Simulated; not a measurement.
# InBi: relaxation and properties, part 2 of 4

Aim: for InBi, relax cell and atoms, compute bands, density of states and charges and compare with the cell as listed.

DFT PBE, scalar-relativistic, plane waves, PAW.

### Step 3. Full relaxation

The COD entry's cell or inner coordinates are ideal or old and differ from later refinements, so a difference from it is no clean test against experiment.

Input file input.yaml:

```yaml
crystal:
  lattice:
    - [4.9589, 0.0, 0.0]
    - [0.0, 4.9589, 0.0]
    - [0.0, 0.0, 4.8396]
  atoms:
    - { symbol: In, position: [0.0, 0.0, 0.0] }
    - { symbol: In, position: [0.5, 0.5, 0.0] }
    - { symbol: Bi, position: [0.0, 0.5, 0.3918] }
    - { symbol: Bi, position: [0.5, 0.0, 0.6082] }
basis:
  ecutwfc: 420
kpoints:
  mp_grid: { grid: [8, 8, 10] }
hamiltonian:
  xc: pbe
scf:
  occupations: { method: gaussian, width: 0.1 }
output:
  forces: true
  stress: true
  eigenvalues: true
  write_density: true
  write_potential: true
  elf: true
  volumetric_format: npy
relax:
  adjacent_minimum: "off"
  f_tol: 0.005
  max_steps: 80
  cell: { stress_tol: 0.05 }
```

The run is started by

```sh
dft run input.yaml --threads 1 --pin off --max-ram 2560MiB --backend cpu --events-out ev --progress --plain --runs-dir out
```

The program printed:

```text
Warning: RAYON_NUM_THREADS=1 ignored (pool sized by the plan → 1); use --threads N
Engine: dft, aarch64-unknown-linux-gnu
Pseudopotentials: kind: paw
Pseudopotential: In, paw, valence charge 13, recommended cutoff 420 eV (normal), In.paw
Pseudopotential: Bi, paw, valence charge 15, recommended cutoff 420 eV (normal), Bi.paw
Functional definition: PBE
  parameter kappa = 0.804
  parameter beta = 0.06672455060314922
  exchange = pbe_x(kappa = kappa, mu = beta*pi^2/3)
  correlation = pbe_c(beta = beta)
Crystal: 4 atoms, lattice volume = 119.009 Å³
Basis set: ecut = 420 eV, 2325 PW (Γ), exchange–correlation on 72×72×72 points (8 copies of the dense FFT grid, shifted against one another)
Bands: 34, of which v1, the nominal top of the filled ones, is band 28 counted from 1 (27 counted from 0)
Symmetry: 16 space group operations
Space group: P4/nmm (ITA 129), of the structure as read, at distance tolerance 4.9e-5 Å
k-points: 90 of 640
Non-local potential: In, projectors of the file, l = 0: 2, l = 1: 2, l = 2: 2, l = 3: 2
Non-local potential: Bi, projectors of the file, l = 0: 2, l = 1: 2, l = 2: 2, l = 3: 2
PAW form: soft (Blöchl's): semilocal exchange-correlation on the pseudo side does not see the compensation charge
PAW one-centre angular grid: In, 590 points (default); XC on 64 Gauss nodes
PAW one-centre angular grid: Bi, 590 points (default); XC on 64 Gauss nodes
Initial density: superposition of atomic densities (neutral atoms: chi_scale 0, normalization atom), corrected by the library's trained network
Initial wavefunctions: pseudopotential atomic-orbital guess
Functional: x = pbe(κ = 0.804, μ = 0.2195149727645171), c = pbe(β = 0.06672455060314922)
SCF iter   1: F=—  HF=-35988.774844 eV  |F-HF|=—  |Δ(HF+E_count)|=         —  Δρ=1.51e-3  dr2=6.24e-3  ethr=1.77e-3  ⟨swp⟩=7.2  Hψ=13865  notcnv=0
preconditioner: auto → Kerker (q_TF=auto, 2.406 Å⁻¹)  [metal: Δε(μ)=0.020 eV  Ē_g=17.459 eV  σ=0.100 eV  W_gap=0.11  n_scr=26 (ndim 8)  ℏωp=25.5 eV  f_vac=0.000  D(μ)=1.09/eV (n_scr^D=4)]
SCF iter   2: F=—  HF=-35988.772980 eV  |F-HF|=—  |Δ(HF+E_count)|=   1.86e-3  Δρ=9.27e-4  dr2=2.32e-3  ethr=1.11e-5  ⟨swp⟩=2.1  Hψ=5920  notcnv=0
SCF iter   3: F=—  HF=-35988.772676 eV  |F-HF|=—  |Δ(HF+E_count)|=   3.04e-4  Δρ=2.96e-4  dr2=1.80e-4  ethr=4.14e-6  ⟨swp⟩=2.0  Hψ=3401  notcnv=0
SCF iter   4: F=—  HF=-35988.772632 eV  |F-HF|=—  |Δ(HF+E_count)|=   4.33e-5  Δρ=1.15e-4  dr2=1.39e-5  ethr=3.22e-7  ⟨swp⟩=2.1  Hψ=3882  notcnv=0
SCF iter   5: F=—  HF=-35988.772605 eV  |F-HF|=—  |Δ(HF+E_count)|=   2.75e-5  Δρ=1.86e-5  dr2=4.16e-7  ethr=2.47e-8  ⟨swp⟩=2.0  Hψ=5452  notcnv=0
SCF iter   6: F=—  HF=-35988.772605 eV  |F-HF|=—  |Δ(HF+E_count)|=   3.77e-7  Δρ=9.49e-6  dr2=1.07e-7  ethr=1.79e-10  ⟨swp⟩=14.0  Hψ=23582  notcnv=0
SCF iter   7: F=-35988.772605 eV  HF=-35988.772605 eV  |F-HF|=7.28e-12  |Δ(HF+E_count)|=   3.67e-9  Δρ=1.59e-6  dr2=4.22e-9  ethr=1.79e-10  ⟨swp⟩=8.5  Hψ=19461  notcnv=0
SCF 1 converged in 7 iterations: F = -35988.772605 eV  dr2 = 4.22e-9
relax step   1: F+E_penalty+E_count = -35988.77260528 eV  Δ(F+E_penalty+E_count) = +0.000e0 eV  max|allowed force component| = 1.875e-1 eV/Å  Δτ_max = 0.0000 Å  P = +2.097 GPa  Ω = 119.009 Å³  (7 SCF iters, dr2 threshold 1.00e-7 eV, accepted)
Crystal: 4 atoms, lattice volume = 125.733 Å³
Basis set: ecut = 420 eV, 2501 PW (Γ), exchange–correlation on 72×72×72 points (8 copies of the dense FFT grid, shifted against one another)
Initial density: handed on by an earlier stage of this run
Initial wavefunctions: those handed on with the density
iter 1 solved again at ethr=3.61e-6 eV; its pass at ethr=3.10e-3 eV (dr2=2.02e-3 eV) is discarded
SCF iter   1: F=—  HF=-35988.809053 eV  |F-HF|=—  |Δ(HF+E_count)|=         —  Δρ=1.44e-3  dr2=1.95e-3  ethr=3.61e-6  ⟨swp⟩=3.0  Hψ=19071  notcnv=0
preconditioner: auto → Kerker (q_TF=auto, 2.384 Å⁻¹)  [metal: Δε(μ)=0.019 eV  Ē_g=17.262 eV  σ=0.100 eV  W_gap=0.11  n_scr=26 (ndim 8)  ℏωp=24.8 eV  f_vac=0.000  D(μ)=0.97/eV (n_scr^D=0)]
SCF iter   2: F=—  HF=-35988.809073 eV  |F-HF|=—  |Δ(HF+E_count)|=   2.00e-5  Δρ=9.28e-4  dr2=8.46e-4  ethr=3.48e-6  ⟨swp⟩=1.0  Hψ=3060  notcnv=0
SCF iter   3: F=—  HF=-35988.809180 eV  |F-HF|=—  |Δ(HF+E_count)|=   1.07e-4  Δρ=1.70e-4  dr2=6.20e-5  ethr=1.51e-6  ⟨swp⟩=2.0  Hψ=5195  notcnv=0
SCF iter   4: F=—  HF=-35988.809157 eV  |F-HF|=—  |Δ(HF+E_count)|=   2.25e-5  Δρ=5.75e-5  dr2=1.29e-5  ethr=1.11e-7  ⟨swp⟩=2.3  Hψ=4677  notcnv=0
SCF iter   5: F=—  HF=-35988.809155 eV  |F-HF|=—  |Δ(HF+E_count)|=   1.95e-6  Δρ=1.97e-5  dr2=9.51e-7  ethr=2.31e-8  ⟨swp⟩=2.0  Hψ=3584  notcnv=0
SCF iter   6: F=-35988.809155 eV  HF=-35988.809155 eV  |F-HF|=6.45e-9  |Δ(HF+E_count)|=   1.06e-7  Δρ=4.45e-6  dr2=2.83e-8  ethr=7.14e-10  ⟨swp⟩=11.1  Hψ=23987  notcnv=0
SCF 2 converged in 6 iterations: F = -35988.809155 eV  dr2 = 2.83e-8
  Residual-converged pass: ⟨swp⟩=1.0  Hψ=3422  notcnv=0  max |occ|·‖R‖ = 7.0e-9 eV (tolerance 1.0e-8 eV)  dr2=2.83e-8  dr2_onsite=3.77e-9  max |Δocc| = 5.1e-10
relax step   2: F+E_penalty+E_count = -35988.80915513 eV  Δ(F+E_penalty+E_count) = -3.655e-2 eV  max|allowed force component| = 5.667e-2 eV/Å  Δτ_max = 0.0295 Å  P = -0.532 GPa  Ω = 125.733 Å³  energy of the carried Pulay correction = -1.508e-3 eV  (6 SCF iters, dr2 threshold 4.00e-7 eV, accepted)
Crystal: 4 atoms, lattice volume = 124.483 Å³
Basis set: ecut = 420 eV, 2469 PW (Γ), exchange–correlation on 72×72×72 points (8 copies of the dense FFT grid, shifted against one another)
iter 1 solved again at ethr=3.08e-7 eV; its pass at ethr=3.10e-3 eV (dr2=1.72e-4 eV) is discarded
SCF iter   1: F=—  HF=-35988.813367 eV  |F-HF|=—  |Δ(HF+E_count)|=         —  Δρ=3.16e-4  dr2=1.06e-4  ethr=3.08e-7  ⟨swp⟩=3.3  Hψ=17882  notcnv=0
preconditioner: auto → Kerker (q_TF=auto, 2.388 Å⁻¹)  [metal: Δε(μ)=0.026 eV  Ē_g=17.289 eV  σ=0.100 eV  W_gap=0.15  n_scr=26 (ndim 8)  ℏωp=24.9 eV  f_vac=0.000  D(μ)=0.90/eV (n_scr^D=0)]
SCF iter   2: F=—  HF=-35988.813352 eV  |F-HF|=—  |Δ(HF+E_count)|=   1.51e-5  Δρ=2.07e-4  dr2=5.57e-5  ethr=1.90e-7  ⟨swp⟩=1.0  Hψ=3060  notcnv=0
SCF iter   3: F=—  HF=-35988.813355 eV  |F-HF|=—  |Δ(HF+E_count)|=   3.17e-6  Δρ=4.13e-5  dr2=4.79e-6  ethr=9.94e-8  ⟨swp⟩=1.3  Hψ=3087  notcnv=0
SCF iter   4: F=—  HF=-35988.813355 eV  |F-HF|=—  |Δ(HF+E_count)|=   5.07e-7  Δρ=1.53e-5  dr2=7.00e-7  ethr=8.55e-9  ⟨swp⟩=2.9  Hψ=4716  notcnv=0
SCF iter   5: F=-35988.813354 eV  HF=-35988.813354 eV  |F-HF|=4.67e-9  |Δ(HF+E_count)|=   9.91e-8  Δρ=4.33e-6  dr2=3.59e-8  ethr=7.14e-10  ⟨swp⟩=11.3  Hψ=22580  notcnv=0
SCF 3 converged in 5 iterations: F = -35988.813354 eV  dr2 = 3.59e-8
relax step   3: F+E_penalty+E_count = -35988.81335445 eV  Δ(F+E_penalty+E_count) = -4.199e-3 eV  max|allowed force component| = 2.480e-2 eV/Å  Δτ_max = 0.0081 Å  P = -0.080 GPa  Ω = 124.483 Å³  energy of the carried Pulay correction = -1.234e-3 eV  (5 SCF iters, dr2 threshold 4.00e-7 eV, accepted)
Crystal: 4 atoms, lattice volume = 124.651 Å³
Basis set: ecut = 420 eV, 2485 PW (Γ), exchange–correlation on 72×72×72 points (8 copies of the dense FFT grid, shifted against one another)
iter 1 solved again at ethr=4.84e-7 eV; its pass at ethr=3.10e-3 eV (dr2=2.71e-4 eV) is discarded
SCF iter   1: F=—  HF=-35988.815078 eV  |F-HF|=—  |Δ(HF+E_count)|=         —  Δρ=5.60e-4  dr2=2.61e-4  ethr=4.84e-7  ⟨swp⟩=2.3  Hψ=18044  notcnv=0
preconditioner: auto → Kerker (q_TF=auto, 2.388 Å⁻¹)  [metal: Δε(μ)=0.037 eV  Ē_g=17.299 eV  σ=0.100 eV  W_gap=0.20  n_scr=26 (ndim 8)  ℏωp=24.9 eV  f_vac=0.000  D(μ)=0.85/eV (n_scr^D=0)]
SCF iter   2: F=—  HF=-35988.815059 eV  |F-HF|=—  |Δ(HF+E_count)|=   1.86e-5  Δρ=3.36e-4  dr2=9.86e-5  ethr=4.66e-7  ⟨swp⟩=1.0  Hψ=3060  notcnv=0
SCF iter   3: F=—  HF=-35988.815036 eV  |F-HF|=—  |Δ(HF+E_count)|=   2.33e-5  Δρ=6.53e-5  dr2=1.11e-5  ethr=1.76e-7  ⟨swp⟩=2.3  Hψ=4736  notcnv=0
SCF iter   4: F=—  HF=-35988.815038 eV  |F-HF|=—  |Δ(HF+E_count)|=   1.60e-6  Δρ=2.15e-5  dr2=1.52e-6  ethr=1.98e-8  ⟨swp⟩=2.0  Hψ=3445  notcnv=0
SCF iter   5: F=-35988.815038 eV  HF=-35988.815038 eV  |F-HF|=1.15e-8  |Δ(HF+E_count)|=   8.94e-8  Δρ=6.49e-6  dr2=5.46e-8  ethr=1.27e-10  ⟨swp⟩=8.3  Hψ=22778  notcnv=0
SCF 4 converged in 5 iterations: F = -35988.815038 eV  dr2 = 5.46e-8
relax step   4: F+E_penalty+E_count = -35988.81503763 eV  Δ(F+E_penalty+E_count) = -1.683e-3 eV  max|allowed force component| = 5.981e-3 eV/Å  Δτ_max = 0.0189 Å  P = -0.001 GPa  Ω = 124.651 Å³  energy of the carried Pulay correction = -1.271e-3 eV  (5 SCF iters, dr2 threshold 7.12e-8 eV, accepted)
Crystal: 4 atoms, lattice volume = 124.761 Å³
iter 1 solved again at ethr=8.42e-8 eV; its pass at ethr=3.10e-3 eV (dr2=4.71e-5 eV) is discarded
SCF iter   1: F=—  HF=-35988.815137 eV  |F-HF|=—  |Δ(HF+E_count)|=         —  Δρ=1.56e-4  dr2=2.17e-5  ethr=8.42e-8  ⟨swp⟩=3.0  Hψ=17485  notcnv=0
preconditioner: auto → Kerker (q_TF=auto, 2.387 Å⁻¹)  [metal: Δε(μ)=0.049 eV  Ē_g=17.299 eV  σ=0.100 eV  W_gap=0.27  n_scr=26 (ndim 8)  ℏωp=24.9 eV  f_vac=0.000  D(μ)=0.85/eV (n_scr^D=0)]
SCF iter   2: F=—  HF=-35988.815107 eV  |F-HF|=—  |Δ(HF+E_count)|=   2.97e-5  Δρ=9.17e-5  dr2=7.33e-6  ethr=3.88e-8  ⟨swp⟩=1.9  Hψ=5402  notcnv=0
SCF iter   3: F=—  HF=-35988.815119 eV  |F-HF|=—  |Δ(HF+E_count)|=   1.22e-5  Δρ=1.83e-5  dr2=7.31e-7  ethr=1.31e-8  ⟨swp⟩=2.1  Hψ=4787  notcnv=0
SCF iter   4: F=—  HF=-35988.815115 eV  |F-HF|=—  |Δ(HF+E_count)|=   4.06e-6  Δρ=5.87e-6  dr2=1.13e-7  ethr=1.31e-9  ⟨swp⟩=2.3  Hψ=3602  notcnv=0
SCF iter   5: F=—  HF=-35988.815115 eV  |F-HF|=—  |Δ(HF+E_count)|=   4.42e-9  Δρ=1.81e-6  dr2=5.12e-9  ethr=2.01e-10  ⟨swp⟩=2.7  Hψ=4694  notcnv=0
SCF iter   6: F=-35988.815115 eV  HF=-35988.815115 eV  |F-HF|=7.28e-11  |Δ(HF+E_count)|=  8.15e-10  Δρ=4.33e-7  dr2=3.51e-10  ethr=3.99e-12  ⟨swp⟩=8.0  Hψ=17038  notcnv=0
SCF 5 converged in 6 iterations: F = -35988.815115 eV  dr2 = 3.51e-10
relax step   5: F+E_penalty+E_count = -35988.81511534 eV  Δ(F+E_penalty+E_count) = -7.771e-5 eV  max|allowed force component| = 1.306e-3 eV/Å  Δτ_max = 0.0054 Å  P = +0.000 GPa  Ω = 124.761 Å³  energy of the carried Pulay correction = -1.295e-3 eV  (6 SCF iters, dr2 threshold 2.24e-9 eV, accepted)
Initial wavefunctions: pseudopotential atomic-orbital guess (no wavefunctions were taken with the density)
iter 1 solved again at ethr=8.56e-8 eV; its pass at ethr=3.10e-3 eV (dr2=4.80e-5 eV) is discarded
SCF iter   1: F=—  HF=-35988.815033 eV  |F-HF|=—  |Δ(HF+E_count)|=         —  Δρ=3.21e-4  dr2=4.01e-6  ethr=8.56e-8  ⟨swp⟩=3.1  Hψ=22883  notcnv=0
SCF iter   2: F=—  HF=-35988.815951 eV  |F-HF|=—  |Δ(HF+E_count)|=   9.18e-4  Δρ=1.63e-4  dr2=9.80e-7  ethr=7.17e-9  ⟨swp⟩=3.0  Hψ=4768  notcnv=0
SCF iter   3: F=—  HF=-35988.816272 eV  |F-HF|=—  |Δ(HF+E_count)|=   3.21e-4  Δρ=1.12e-5  dr2=1.28e-8  ethr=1.75e-9  ⟨swp⟩=2.2  Hψ=3999  notcnv=0
SCF iter   4: F=—  HF=-35988.816273 eV  |F-HF|=—  |Δ(HF+E_count)|=   1.34e-6  Δρ=8.67e-7  dr2=6.12e-10  ethr=2.29e-11  ⟨swp⟩=2.8  Hψ=5424  notcnv=0
SCF iter   5: F=—  HF=-35988.816273 eV  |F-HF|=—  |Δ(HF+E_count)|=   4.30e-9  Δρ=2.54e-7  dr2=8.16e-11  ethr=1.00e-12  ⟨swp⟩=8.0  Hψ=16756  notcnv=0
SCF iter   6: F=-35988.816273 eV  HF=-35988.816273 eV  |F-HF|=7.28e-12  |Δ(HF+E_count)|=  5.38e-10  Δρ=6.62e-8  dr2=1.22e-11  ethr=1.00e-12  ⟨swp⟩=6.1  Hψ=13182  notcnv=0
SCF 6 converged in 6 iterations: F = -35988.816273 eV  dr2 = 1.22e-11
relax step   6: F+E_penalty+E_count = -35988.81627324 eV  Δ(F+E_penalty+E_count) = -1.158e-3 eV  max|allowed force component| = 1.340e-3 eV/Å  Δτ_max = 0.0000 Å  P = -0.006 GPa  Ω = 124.761 Å³  stress off target by 1.08e-2 GPa  SCF on the basis re-selected at this cell (its energy is not comparable with the rows above)  (6 SCF iters)
basis re-selected at this cell: Δ(F+E_penalty+E_count) = -1.158e-3 eV, ΔP = -0.006 GPa vs the last step (what re-selecting the basis moved, of the pressure what is left beyond the Pulay correction that the steps carried, after the strain that the cell walked since its last selection, with what the two solves' SCF thresholds leave and, on support functions, any second-order correction that the steps lacked; it is no measure of the basis error at this ecutwfc). This SCF's stress stands 1.08e-2 GPa from its target on what of the cell is left free (relax.cell.stress_tol is 5.00e-2 GPa) and its largest allowed force component is 1.34e-3 eV/Å (relax.f_tol is 5.00e-3 eV/Å): within both
SCF converged after 6 iterations
Free energy (F): -35988.816273 eV
Harris-Foulkes:  -35988.816273 eV  (|F-HF|=7.28e-12)
Internal energy: -35988.812032 eV  (E = F + TS)
E sigma→0 (E₀):  -35988.814152 eV
Entropy (-TS):   -0.004242 eV (-1.060 meV/atom)
Fermi energy:    9.646301 eV
--- Per-component energies (eV) ---
  E_band       = -276.441147
  E_kinetic    = 1086.062536
  E_local      = -5289.667695  (includes V_loc(G=0)·N_el)
  E_nonlocal   = 1851.280463
  E_hartree    = 1866.948213
  E_xc         = -733.458386
  E_vxc        = -487.030654  (∫ρ·V_xc dr)
  E_paw        = -29631.180395  (= ΣΔE_a)
  E_vpaw       = -1170.981473  (= ΣTr[D̂ρ^β])
  E_aug_tail   = -0.000810  (compensation charges beyond the density's cutoff)
  E_ewald      = -5138.795959
  E_smearing   = -0.004242  (= −TS)
  E_closure    = 0.000000  (closes the sum)
  Σ components = -35988.816273   (vs F -35988.816273, Δ=0.00e0)
--- Forces (eV/Å), atoms counted from 1 ---
  atom   1  In     0.00000000     0.00000000    -0.00000000
  atom   2  In     0.00000000     0.00000000     0.00000000
  atom   3  Bi     0.00000000     0.00000000    -0.00134030
  atom   4  Bi     0.00000000     0.00000000     0.00134030
  max |Σ_I F_I| component: 0.00e0 eV/Å
--- Stress (GPa, compression-positive) ---
       -0.010793       0.000000       0.000000
        0.000000      -0.010793       0.000000
        0.000000       0.000000       0.002898
  P = ⅓ Tr σ = -0.0062 GPa (-0.062 kbar)
--- Band table (eV; the first three rows and the last of 90) ---
  k-point 0: bands = ["-13.0062", "-12.9883", "-12.9536", "-12.9536", "-12.9509", "-12.9509", "-12.9483", "-12.9401", "-12.9346", "-12.9008", "-4.9238", "-4.9068", "-4.8253", "-4.8073", "-4.8073", "-4.7369", "-4.7369", "-4.7045", "-4.7032", "-4.6124", "-2.2941", "0.0957", "4.8600", "6.5707", "6.5707", "7.0622", "7.5801", "10.3147", "10.8208", "10.8208", "12.5596", "12.5596", "13.0235", "13.2697"]
  k-point 1: bands = ["-13.0061", "-12.9882", "-12.9536", "-12.9536", "-12.9509", "-12.9509", "-12.9480", "-12.9402", "-12.9344", "-12.9008", "-4.9239", "-4.9066", "-4.8243", "-4.8085", "-4.8085", "-4.7373", "-4.7373", "-4.7039", "-4.7032", "-4.6124", "-2.2552", "0.0547", "4.6344", "6.6375", "6.6375", "7.0913", "7.9415", "10.1336", "10.6588", "10.6588", "12.5285", "12.5285", "12.6722", "13.5248"]
  k-point 2: bands = ["-13.0059", "-12.9878", "-12.9535", "-12.9535", "-12.9511", "-12.9511", "-12.9474", "-12.9403", "-12.9337", "-12.9010", "-4.9239", "-4.9061", "-4.8219", "-4.8114", "-4.8114", "-4.7383", "-4.7383", "-4.7033", "-4.7022", "-4.6124", "-2.1435", "-0.0662", "4.2035", "6.8353", "6.8353", "7.1722", "8.7093", "9.8339", "10.1998", "10.1998", "12.0161", "12.5736", "12.5736", "14.0427"]
  k-point 89: bands = ["-12.9690", "-12.9690", "-12.9594", "-12.9594", "-12.9537", "-12.9537", "-12.9535", "-12.9535", "-12.9235", "-12.9235", "-4.8863", "-4.8863", "-4.8518", "-4.8518", "-4.7688", "-4.7688", "-4.7280", "-4.7280", "-4.6802", "-4.6802", "-0.6196", "-0.6196", "4.8357", "4.8357", "5.7216", "5.7216", "6.1893", "6.1893", "13.7742", "13.7742", "14.8988", "14.8988", "16.2070", "16.2070"]
--- Relaxed structure (5 steps of the walk, 5 accepted, 1 SCFs on fresh bases) ---
  F+E_penalty+E_count = -35988.81627324 eV   max|allowed force component| = 1.340e-3 eV/Å   (the final SCF, on the basis selected at the relaxed cell)
  cell:  # Å, volume = 124.7614 Å³
    - [4.968847245407357, 3.883253795925073e-34, 0.0]
    - [3.883253795925073e-34, 4.968847245407357, 0.0]
    - [0.0, 0.0, 5.0532300379886825]
  atoms:
    - { symbol: In, position: [7.282096121571452e-36, -7.585516793303597e-37, -8.75495056957583e-34] }
    - { symbol: In, position: [0.5, 0.5, 7.163141375107499e-34] }
    - { symbol: Bi, position: [-7.282096121571447e-36, 0.5, 0.3911998082812227] }
    - { symbol: Bi, position: [0.5, 1.5171033586607983e-37, 0.6088001917187773] }
```

It took 2.4 min on 1 thread of Arm Neoverse V2, shared host; peak memory 0.59 GiB.

The steps of the relaxation:

```
step  E - E(step 1) (eV/cell)  largest force component (eV/Å)  pressure (GPa)  volume (Å³)
   1                   0.0000                          0.1875            2.10       119.01
   2                  -0.0366                          0.0567           -0.53       125.73
   3                  -0.0407                          0.0248           -0.08       124.48
   4                  -0.0424                          0.0060            0.00       124.65
   5                  -0.0425                          0.0013            0.00       124.76
   6                  -0.0437                          0.0013           -0.01       124.76
```

Step 1 is the start. Step 6 repeats the geometry before it on a plane-wave basis chosen anew for that cell, so its energy need not be comparable with the rows above.

|  | before | after | change |
| --- | --- | --- | --- |
| a (Å) | 4.959 | 4.969 | +0.2 % |
| b (Å) | 4.959 | 4.969 | +0.2 % |
| c (Å) | 4.840 | 5.053 | +4.4 % |
| volume (Å³/atom) | 29.75 | 31.19 | +4.8 % |
| shortest distance (Å) | 3.121 | 3.175 | +1.7 % |
| space group (0.01 Å) | P4/nmm | P4/nmm | same |

Forces and stress were held to the start's 16 operations: a distortion of lower symmetry was not tested.

Density in a lattice plane of the grid's cell (edges 4.97 and 5.05 Å, at 0.000 of the third edge), which holds In and Bi.

Ten even steps from ' ' (0.03 e/Å³) to '@' (12.98 e/Å³):
```
##**--..                                  ..--**
----::..                                  ..::--
....                                          ..
                                                
                    ..........                  
                  ..::------::..                
                ..::--++++++--::..              
                ..::==++++++==::..              
                  ::--==++==--::                
                  ..::::--::::..                
                      ......                    
                                                
                                                
                                                
                                                
                                                
....                                          ..
----::..                                  ..::--
##**--..                                  ..--**
@@%%++::                                  ::++%%
```
Columns run along the first of these edges and rows up along the second, over one cell in 24 and 20 even steps from the bottom left corner. Atoms in the plane (fractional): In at (0.00, 1.00), Bi at (0.50, 0.61).

ELF in the same plane.

Ten even steps from ' ' (0.00) to '@' (0.51):
```
    ..--++==++++**++++++++++++++**++++==++--..  
..::--++++==++**####**********####**++==++++--::
++++++++==++##########################++==++++++
++++====++##%%%%##################%%%%##++====++
++++++++**##%%##########**##########%%##**++++++
++++++++**##%%##%%##++------++##%%##%%##**++++++
----====**##%%%%%%**--..::..--**%%%%%%##**====--
::::::--++##%%%%%%++::::++::::++%%%%%%##++--::::
......--++##%%%%%%##==::..::==##%%%%%%##++--....
......::==**%%%%@@%%##++==++##%%@@%%%%**==::....
......::--++##%%@@@@@@%%%%%%@@@@@@%%##++--::....
::....::::--++##@@@@@@@@@@@@@@@@@@##++--::::....
----::::::::--++##%%@@@@@@@@@@%%##++--::::::::--
++====----::::--==++##%%%%%%##++==--::::----====
++++++====--::::::::--======--::::::::--====++++
++++++======--::..................::--======++++
++++++++======--::..............::--======++++++
..::--++++======::::..........::::======++++--::
    ..--++++====--::::::::::::::--====++++--..  
      --++++==++====----------====++==++++--    
```
Columns run along the first of these edges and rows up along the second, over one cell in 24 and 20 even steps from the bottom left corner. Atoms in the plane (fractional): In at (0.00, 1.00), Bi at (0.50, 0.61).

Both are smooth fields of the valence electrons: close to the nuclei they are not physical.

Outside the cores ELF peaks at 0.51 beside Bi, off the lines to its neighbours, 1.3 Å from Bi.

(Part 2 of 4 ends here.)
